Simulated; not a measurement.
# Co3Si4Ru: properties of a relaxed candidate, part 3 of 4

Aim: for this structure of Co3Si4Ru, compute bands, density of states and charges and fit an equation of state.

DFT PBE, scalar-relativistic, plane waves, PAW. The steps go on from the part before.

### 5 The cell scaled to 1.03 of its volume

The input, input.yaml:

```yaml
crystal:
  lattice:
    - [2.8919222358, 0.0, 0.0]
    - [0.0, 2.8919222358, 0.0]
    - [0.0, 0.0, 11.1092502793]
  atoms:
    - { symbol: Co, position: [0.0, 0.0, 0.7437680591], spin: -0.35 }
    - { symbol: Co, position: [0.0, 0.0, 0.2562319409], spin: -0.35 }
    - { symbol: Co, position: [0.0, 0.0, 0.5], spin: -0.58 }
    - { symbol: Si, position: [0.5, 0.5, 0.8637801472] }
    - { symbol: Si, position: [0.5, 0.5, 0.1362198528] }
    - { symbol: Si, position: [0.5, 0.5, 0.378245554] }
    - { symbol: Si, position: [0.5, 0.5, 0.621754446] }
    - { symbol: Ru, position: [0.0, 0.0, 0.0] }
basis:
  ecutwfc: 420
kpoints:
  mp_grid: { grid: [14, 14, 4] }
hamiltonian:
  xc: pbe
scf:
  occupations: { method: gaussian, width: 0.1 }
output:
  forces: true
  stress: true
  eigenvalues: true
  populations: true
magnetization:
  spin_polarized: true
relax:
  adjacent_minimum: "off"
  f_tol: 0.01
  max_steps: 30
  cell: { stress_tol: 0.1, fix: [volume] }
```

The run is started by

```
dft run input.yaml --threads 1 --pin off --max-ram 2560MiB --backend cpu --events-out ev --progress --plain --runs-dir out
```

Standard output:

```text
Warning: RAYON_NUM_THREADS=1 ignored (pool sized by the plan → 1); use --threads N
Engine: dft, aarch64-unknown-linux-gnu
Pseudopotentials: kind: paw
Pseudopotential: Co, paw, valence charge 17, recommended cutoff 420 eV (normal), Co.paw
Pseudopotential: Si, paw, valence charge 4, recommended cutoff 420 eV (normal), Si.paw
Pseudopotential: Ru, paw, valence charge 16, recommended cutoff 420 eV (normal), Ru.paw
Functional definition: PBE
  parameter kappa = 0.804
  parameter beta = 0.06672455060314922
  exchange = pbe_x(kappa = kappa, mu = beta*pi^2/3)
  correlation = pbe_c(beta = beta)
Crystal: 8 atoms, lattice volume = 92.909 Å³
Basis set: ecut = 420 eV, 1817 PW (Γ), exchange–correlation on 40×40×150 points (8 copies of the dense FFT grid, shifted against one another)
Bands: 51, of which v1, the nominal top of the filled ones, is band 42 counted from 1 (41 counted from 0)
Symmetry: 16 space group operations
Space group: P4/mmm (ITA 123), of the structure as read, at distance tolerance 4.5e-5 Å
Magnetic group: BNS 123.339 (UNI 999), of the structure as read, at distance tolerance 4.5e-5 Å
k-points: 108 of 784
Non-local potential: Co, projectors of the file, l = 0: 3, l = 1: 2, l = 2: 3, l = 3: 1
Non-local potential: Si, projectors of the file, l = 0: 2, l = 1: 2, l = 2: 2
Non-local potential: Ru, projectors of the file, l = 0: 3, l = 1: 2, l = 2: 2, l = 3: 1
PAW form: soft (Blöchl's): semilocal exchange-correlation on the pseudo side does not see the compensation charge
PAW one-centre angular grid: Co, 590 points (default); XC on 64 Gauss nodes
PAW one-centre angular grid: Si, 110 points (default); XC on 64 Gauss nodes
PAW one-centre angular grid: Ru, 590 points (default); XC on 64 Gauss nodes
Initial density: superposition of atomic densities (chi_scale 0.1, normalization cell)
Starting moments: Σ|m| = 1.28 μB on 3 of 8 sites
Initial wavefunctions: pseudopotential atomic-orbital guess
Functional: x = pbe(κ = 0.804, μ = 0.2195149727645171), c = pbe(β = 0.06672455060314922)
SCF iter   1: F=—  HF=-23799.585765 eV  |F-HF|=—  |Δ(HF+E_count)|=         —  Δρ=4.93e-2 (↑4.93e-2 ↓3.66e-2)  dr2=6.87e0  dr2_m=1.35e-1  M=-1.429 μB ∫|m|=1.508 μB  β_m=0.30  ethr=3.10e-3  ⟨swp⟩=8.7  Hψ=44180  notcnv=0
Mixer restart at iter 1: flushing history
preconditioner: auto → Kerker (q_TF=auto, 2.677 Å⁻¹)  [metal: Δε(μ)=0.001 eV  Ē_g=6.539 eV  σ=0.100 eV  W_gap=0.01  n_scr=28 (ndim 8)  ℏωp=27.5 eV  f_vac=0.000  D(μ)=8.22/eV (n_scr^D=94)]
spin=Collinear: Kerker preconditioning applied to the charge; magnetization (m = ρ↑ − ρ↓) channel mixes plain (no charge-response kernel on spin).
SCF iter   2: F=—  HF=-23799.104725 eV  |F-HF|=—  |Δ(HF+E_count)|=   4.81e-1  Δρ=2.43e-2 (↑2.08e-2 ↓2.43e-2)  dr2=2.23e0  dr2_m=8.49e-2  M=-1.453 μB ∫|m|=1.535 μB  β_m=0.37  ethr=3.10e-3  ⟨swp⟩=2.3  Hψ=17520  notcnv=0  defer=517
SCF iter   3: F=—  HF=-23801.641514 eV  |F-HF|=—  |Δ(HF+E_count)|=    2.54e0  Δρ=1.78e-2 (↑1.31e-2 ↓1.78e-2)  dr2=1.25e0  dr2_m=3.56e-2  M=-1.460 μB ∫|m|=1.557 μB  β_m=0.68  ethr=2.68e-3  ⟨swp⟩=2.1  Hψ=14786  notcnv=0  defer=517
SCF iter   4: F=—  HF=-23803.378793 eV  |F-HF|=—  |Δ(HF+E_count)|=    1.74e0  Δρ=2.48e-2 (↑2.39e-2 ↓2.48e-2)  dr2=2.68e0  dr2_m=1.53e-3  M=-1.385 μB ∫|m|=1.513 μB  β_m=0.48  ethr=1.51e-3  ⟨swp⟩=2.0  Hψ=14093  notcnv=0  defer=538
SCF iter   5: F=—  HF=-23803.865704 eV  |F-HF|=—  |Δ(HF+E_count)|=   4.87e-1  Δρ=6.80e-3 (↑5.87e-3 ↓6.80e-3)  dr2=1.32e-1  dr2_m=4.55e-4  M=-1.353 μB ∫|m|=1.502 μB  β_m=0.56  ethr=1.51e-3  ⟨swp⟩=3.1  Hψ=18864  notcnv=0  defer=539
SCF iter   6: F=—  HF=-23803.855660 eV  |F-HF|=—  |Δ(HF+E_count)|=         —  Δρ=5.39e-3 (↑3.90e-3 ↓5.39e-3)  dr2=7.96e-2  dr2_m=1.25e-3  M=-1.329 μB ∫|m|=1.476 μB  β_m=0.56  ethr=1.59e-4  ⟨swp⟩=2.1  Hψ=13593  notcnv=0  defer=525
SCF iter   7: F=—  HF=-23803.850119 eV  |F-HF|=—  |Δ(HF+E_count)|=   5.54e-3  Δρ=2.43e-3 (↑2.02e-3 ↓2.43e-3)  dr2=3.57e-2  dr2_m=2.17e-4  M=-1.337 μB ∫|m|=1.482 μB  β_m=0.73  ethr=9.59e-5  ⟨swp⟩=1.7  Hψ=11319  notcnv=0  defer=536
SCF iter   8: F=—  HF=-23803.846026 eV  |F-HF|=—  |Δ(HF+E_count)|=   4.09e-3  Δρ=1.89e-3 (↑1.89e-3 ↓1.33e-3)  dr2=9.50e-3  dr2_m=1.79e-4  M=-1.355 μB ∫|m|=1.499 μB  β_m=0.56  ethr=4.30e-5  ⟨swp⟩=2.0  Hψ=14800  notcnv=0  defer=536
SCF iter   9: F=—  HF=-23803.845114 eV  |F-HF|=—  |Δ(HF+E_count)|=   9.12e-4  Δρ=8.52e-4 (↑6.17e-4 ↓8.52e-4)  dr2=8.33e-4  dr2_m=3.00e-4  M=-1.364 μB ∫|m|=1.507 μB  β_m=0.78  ethr=1.14e-5  ⟨swp⟩=2.0  Hψ=14527  notcnv=0  defer=536
SCF iter  10: F=—  HF=-23803.845159 eV  |F-HF|=—  |Δ(HF+E_count)|=   4.54e-5  Δρ=1.26e-3 (↑1.26e-3 ↓2.63e-4)  dr2=1.56e-3  dr2_m=2.38e-4  M=-1.393 μB ∫|m|=1.537 μB  β_m=0.78  ethr=1.00e-6  ⟨swp⟩=2.0  Hψ=18163  notcnv=0  defer=536
SCF iter  11: F=—  HF=-23803.844992 eV  |F-HF|=—  |Δ(HF+E_count)|=   1.67e-4  Δρ=9.11e-4 (↑8.86e-4 ↓9.11e-4)  dr2=2.09e-3  dr2_m=5.79e-5  M=-1.420 μB ∫|m|=1.569 μB  β_m=0.84  ethr=1.00e-6  ⟨swp⟩=2.0  Hψ=14367  notcnv=0  defer=536
SCF iter  12: F=—  HF=-23803.845323 eV  |F-HF|=—  |Δ(HF+E_count)|=   3.31e-4  Δρ=3.59e-4 (↑3.59e-4 ↓2.45e-5)  dr2=1.21e-4  dr2_m=2.87e-5  M=-1.414 μB ∫|m|=1.563 μB  β_m=0.92  ethr=1.00e-6  ⟨swp⟩=2.0  Hψ=16151  notcnv=0  defer=536
SCF iter  13: F=—  HF=-23803.845324 eV  |F-HF|=—  |Δ(HF+E_count)|=   5.77e-7  Δρ=3.36e-4 (↑3.36e-4 ↓1.40e-4)  dr2=1.69e-4  dr2_m=1.82e-5  M=-1.417 μB ∫|m|=1.566 μB  β_m=0.96  ethr=1.46e-7  ⟨swp⟩=2.1  Hψ=16137  notcnv=0  defer=536
SCF iter  14: F=—  HF=-23803.845327 eV  |F-HF|=—  |Δ(HF+E_count)|=   3.36e-6  Δρ=2.63e-4 (↑2.63e-4 ↓1.19e-4)  dr2=1.11e-4  dr2_m=4.89e-6  M=-1.414 μB ∫|m|=1.562 μB  β_m=0.75  ethr=1.46e-7  ⟨swp⟩=2.0  Hψ=17009  notcnv=0  defer=536
SCF iter  15: F=—  HF=-23803.845323 eV  |F-HF|=—  |Δ(HF+E_count)|=   3.93e-6  Δρ=1.07e-4 (↑1.07e-4 ↓3.87e-5)  dr2=2.11e-5  dr2_m=1.21e-6  M=-1.415 μB ∫|m|=1.563 μB  β_m=0.69  ethr=1.34e-7  ⟨swp⟩=1.9  Hψ=12416  notcnv=0  defer=536
SCF iter  16: F=—  HF=-23803.845312 eV  |F-HF|=—  |Δ(HF+E_count)|=   1.13e-5  Δρ=2.47e-5 (↑2.47e-5 ↓7.74e-6)  dr2=9.32e-7  dr2_m=7.31e-8  M=-1.415 μB ∫|m|=1.563 μB  β_m=0.82  ethr=2.54e-8  ⟨swp⟩=1.6  Hψ=11723  notcnv=0  defer=536
SCF iter  17: F=—  HF=-23803.845312 eV  |F-HF|=—  |Δ(HF+E_count)|=   3.60e-8  Δρ=5.74e-6 (↑5.74e-6 ↓2.10e-6)  dr2=3.55e-8  dr2_m=3.46e-9  M=-1.415 μB ∫|m|=1.564 μB  β_m=0.91  ethr=1.12e-9  ⟨swp⟩=2.0  Hψ=14441  notcnv=0  defer=536
SCF iter  18: F=-23803.845312 eV  HF=-23803.845312 eV  |F-HF|=3.64e-8  |Δ(HF+E_count)|=   7.84e-9  Δρ=4.40e-6 (↑4.40e-6 ↓1.51e-6)  dr2=3.86e-8  dr2_m=2.00e-9  M=-1.415 μB ∫|m|=1.564 μB  ethr=4.27e-11  ⟨swp⟩=9.3  Hψ=41109  notcnv=0
SCF 1 converged in 18 iterations: F = -23803.845312 eV  dr2 = 3.86e-8
relax step   1: F+E_penalty+E_count = -23803.84531206 eV  Δ(F+E_penalty+E_count) = +0.000e0 eV  max|allowed force component| = 1.101e-1 eV/Å  Δτ_max = 0.0000 Å  P = -5.835 GPa  Ω = 92.909 Å³  fix = [volume]  reactions: volume -5.835 GPa  (18 SCF iters, dr2 threshold 1.00e-7 eV, accepted)
[... 20 lines left out ...]
relax step   2: F+E_penalty+E_count = -23803.84661845 eV  Δ(F+E_penalty+E_count) = -1.306e-3 eV  max|allowed force component| = 2.171e-2 eV/Å  Δτ_max = 0.0077 Å  P = -5.707 GPa  Ω = 92.909 Å³  energy of the carried Pulay correction = +1.693e-15 eV  fix = [volume]  reactions: volume -5.707 GPa  (13 SCF iters, dr2 threshold 7.58e-7 eV, accepted)
[... 17 lines left out ...]
relax step   3: F+E_penalty+E_count = -23803.84698550 eV  Δ(F+E_penalty+E_count) = -3.670e-4 eV  max|allowed force component| = 1.563e-2 eV/Å  Δτ_max = 0.0025 Å  P = -5.624 GPa  Ω = 92.909 Å³  energy of the carried Pulay correction = -7.911e-18 eV  fix = [volume]  reactions: volume -5.624 GPa  (12 SCF iters, dr2 threshold 2.01e-7 eV, accepted)
[... 17 lines left out ...]
relax step   4: F+E_penalty+E_count = -23803.84703358 eV  Δ(F+E_penalty+E_count) = -4.809e-5 eV  max|allowed force component| = 7.294e-3 eV/Å  Δτ_max = 0.0011 Å  P = -5.592 GPa  Ω = 92.909 Å³  energy of the carried Pulay correction = -2.373e-17 eV  fix = [volume]  reactions: volume -5.592 GPa  (13 SCF iters, dr2 threshold 1.53e-8 eV, accepted)
[... 13 lines left out ...]
relax step   5: F+E_penalty+E_count = -23803.84703898 eV  Δ(F+E_penalty+E_count) = -5.401e-6 eV  max|allowed force component| = 7.301e-3 eV/Å  Δτ_max = 0.0000 Å  P = -5.591 GPa  Ω = 92.909 Å³  fix = [volume]  reactions: volume -5.591 GPa  stress off target by 1.14e-2 GPa on what of the cell is left free  SCF on the basis re-selected at this cell (its energy is not comparable with the rows above)  (7 SCF iters)
basis re-selected at this cell: Δ(F+E_penalty+E_count) = -5.401e-6 eV, ΔP = +0.001 GPa vs the last step (what re-selecting the basis moved, of the pressure what is left beyond the Pulay correction that the steps carried, after the strain that the cell walked since its last selection, with what the two solves' SCF thresholds leave and, on support functions, any second-order correction that the steps lacked; it is no measure of the basis error at this ecutwfc). This SCF's stress stands 1.14e-2 GPa from its target on what of the cell is left free (relax.cell.stress_tol is 1.00e-1 GPa) and its largest allowed force component is 7.30e-3 eV/Å (relax.f_tol is 1.00e-2 eV/Å): within both
SCF converged after 7 iterations
Magnetization: -1.5513 μB (40.7244 up, 42.2756 down)
Absolute magnetization: 1.7071 μB (∫|ρ↑−ρ↓|, with the PAW one-centre terms)
Spin contamination: 0.0402 ħ² per cell (⟨S²⟩ above its minimum at these occupations)
Per-site moments (μB) at R_I (Å): [(-0.4690139381608597, 1.0081475959153692), (-0.4690139381608593, 1.0081475959153694), (-0.6445108885445775, 1.0123817252015985), (-0.0018260647581205295, 1.0081475959153692), (-0.0018260647581205282, 1.0081475959153694), (-0.0036070491384743316, 1.0117678528558425), (-0.0036070491384743047, 1.0117678528558425), (-0.01263046380396958, 1.0468753108731728)]
Free energy (F): -23803.847039 eV
Harris-Foulkes:  -23803.847039 eV  (|F-HF|=1.46e-10)
Internal energy: -23803.812161 eV  (E = F + TS)
E sigma→0 (E₀):  -23803.829600 eV
Entropy (-TS):   -0.034878 eV (-4.360 meV/atom)
Fermi energy:    17.214868 eV
--- Per-component energies (eV) ---
  E_band       = -805.267813
  E_kinetic    = 2062.877429
  E_local      = -12446.783651  (includes V_loc(G=0)·N_el)
  E_nonlocal   = 1812.155340
  E_hartree    = 5266.435641
  E_xc         = -897.273023
  E_vxc        = -1054.343022  (∫ρ·V_xc dr)
  E_paw        = -10064.877296  (= ΣΔE_a)
  E_vpaw       = -1712.045692  (= ΣTr[D̂ρ^β])
  E_aug_tail   = -0.000069  (compensation charges beyond the density's cutoff)
  E_ewald      = -9536.346532
  E_smearing   = -0.034878  (= −TS)
  E_closure    = 0.000000  (closes the sum)
  Σ components = -23803.847039   (vs F -23803.847039, Δ=0.00e0)
--- Forces (eV/Å), atoms counted from 1 ---
  atom   1  Co     0.00000000     0.00000000    -0.00730147
  atom   2  Co     0.00000000     0.00000000     0.00730147
  atom   3  Co     0.00000000     0.00000000     0.00000000
  atom   4  Si     0.00000000     0.00000000     0.00509561
  atom   5  Si     0.00000000     0.00000000    -0.00509561
  atom   6  Si     0.00000000     0.00000000    -0.00233780
  atom   7  Si     0.00000000     0.00000000     0.00233780
  atom   8  Ru    -0.00000000    -0.00000000     0.00000000
  max |Σ_I F_I| component: 4.34e-19 eV/Å
--- Stress (GPa, compression-positive) ---
       -5.596766      -0.000000       0.000000
       -0.000000      -5.596766       0.000000
        0.000000       0.000000      -5.579709
  P = ⅓ Tr σ = -5.5911 GPa (-55.911 kbar)
--- Band table (eV; the first three rows and the last of 216) ---
  k-point 0 ↑: bands = ["-77.5757", "-77.5756", "-77.5301", "-55.6585", "-40.9088", "-40.8990", "-40.8896", "-40.8896", "-40.8895", "-40.8895", "-40.8515", "-40.8515", "-40.8310", "-25.7681", "-25.5595", "-25.5595", "3.5480", "4.6515", "4.9701", "7.6152", "8.9202", "12.0390", "12.5431", "12.7652", "13.7589", "14.0686", "14.2998", "14.5061", "14.5061", "14.7155", "15.1735", "15.1735", "15.3204", "15.3204", "16.0191", "16.0866", "16.1613", "16.2215", "16.2215", "16.7022", "17.5260", "17.6935", "18.2077", "19.5675", "19.5675", "20.8571", "21.5208", "21.5208", "21.6976", "21.6976", "23.4544"]
[... 3 lines left out ...]
--- Relaxed structure (4 steps of the walk, 4 accepted, 1 SCFs on fresh bases) ---
  F+E_penalty+E_count = -23803.84703898 eV   max|allowed force component| = 7.301e-3 eV/Å   (the final SCF, on the basis selected at the relaxed cell)
  cell:  # Å, volume = 92.9090 Å³
    - [2.887019242034733, 7.685777177944118e-36, 0.0]
    - [7.685777177944118e-36, 2.887019242034733, 0.0]
    - [0.0, 0.0, 11.147015761267522]
  atoms:
    - { symbol: Co, position: [-2.705498198470315e-35, -3.1217286905426713e-36, 0.7441890575781075] }
    - { symbol: Co, position: [-2.289267706397959e-35, 1.0405762301808905e-36, 0.2558109424218923] }
    - { symbol: Co, position: [-3.121728690542671e-35, -1.0405762301808905e-36, 0.49999999999999994] }
    - { symbol: Si, position: [0.5, 0.5, 0.8647371300955009] }
    - { symbol: Si, position: [0.5, 0.5, 0.13526286990449876] }
    - { symbol: Si, position: [0.5, 0.5, 0.37778513416640946] }
    - { symbol: Si, position: [0.5, 0.5, 0.6222148658335903] }
    - { symbol: Ru, position: [2.289267706397959e-35, -1.0405762301808905e-36, 2.4398635038984387e-21] }
--- Löwdin populations: 8 sites ---
  site symbol       q [e]    m [muB]
     0     Co     16.6293    -0.4484
     1     Co     16.6293    -0.4484
     2     Co     16.6187    -0.6148
     3     Si      3.9414    -0.0114
     4     Si      3.9414    -0.0114
     5     Si      4.0950    -0.0362
     6     Si      4.0950    -0.0362
     7     Ru     16.0535    -0.0100
  spilling = 0.012003 (of n_electrons = 83.000000)
```

It took 7.2 min on 1 thread of Arm Neoverse V2, shared host; peak memory 0.94 GiB.

The steps of the relaxation:

```
step  energy from step 1 (eV/cell)  largest force component (eV/Å)  pressure (GPa)  volume (Å³)
   1                        0.0000                          0.1101           -5.83        92.91
   2                       -0.0013                          0.0217           -5.71        92.91
   3                       -0.0017                          0.0156           -5.62        92.91
   4                       -0.0017                          0.0073           -5.59        92.91
   5                       -0.0017                          0.0073           -5.59        92.91
```

Step 1 is the start. Step 5 repeats the geometry before it on a plane-wave basis chosen anew for that cell, so its energy need not be comparable with the rows above.

|  | before | after | change |
| --- | --- | --- | --- |
| a (Å) | 2.892 | 2.887 | -0.2 % |
| b (Å) | 2.892 | 2.887 | -0.2 % |
| c (Å) | 11.109 | 11.147 | +0.3 % |
| volume (Å³/atom) | 11.61 | 11.61 | 0.0 % |
| shortest distance (Å) | 2.441 | 2.444 | +0.1 % |
| space group (0.01 Å) | P4/mmm | P4/mmm | same |

Forces and stress were held to the start's 16 operations: a distortion of lower symmetry was not tested.

Site by site:

```csv
atom,moment in the atom's sphere (μB),Löwdin electrons
Co1,-0.47,16.63
Co2,-0.47,16.63
Co3,-0.64,16.62
Si4,0.00,3.94
Si5,0.00,3.94
Si6,0.00,4.09
Si7,0.00,4.09
Ru8,-0.01,16.05
```

The Löwdin counts miss 1.00 of the 83 electrons, which the atomic orbitals do not span, so they are no charges.

(Part 3 of 4 ends here.)
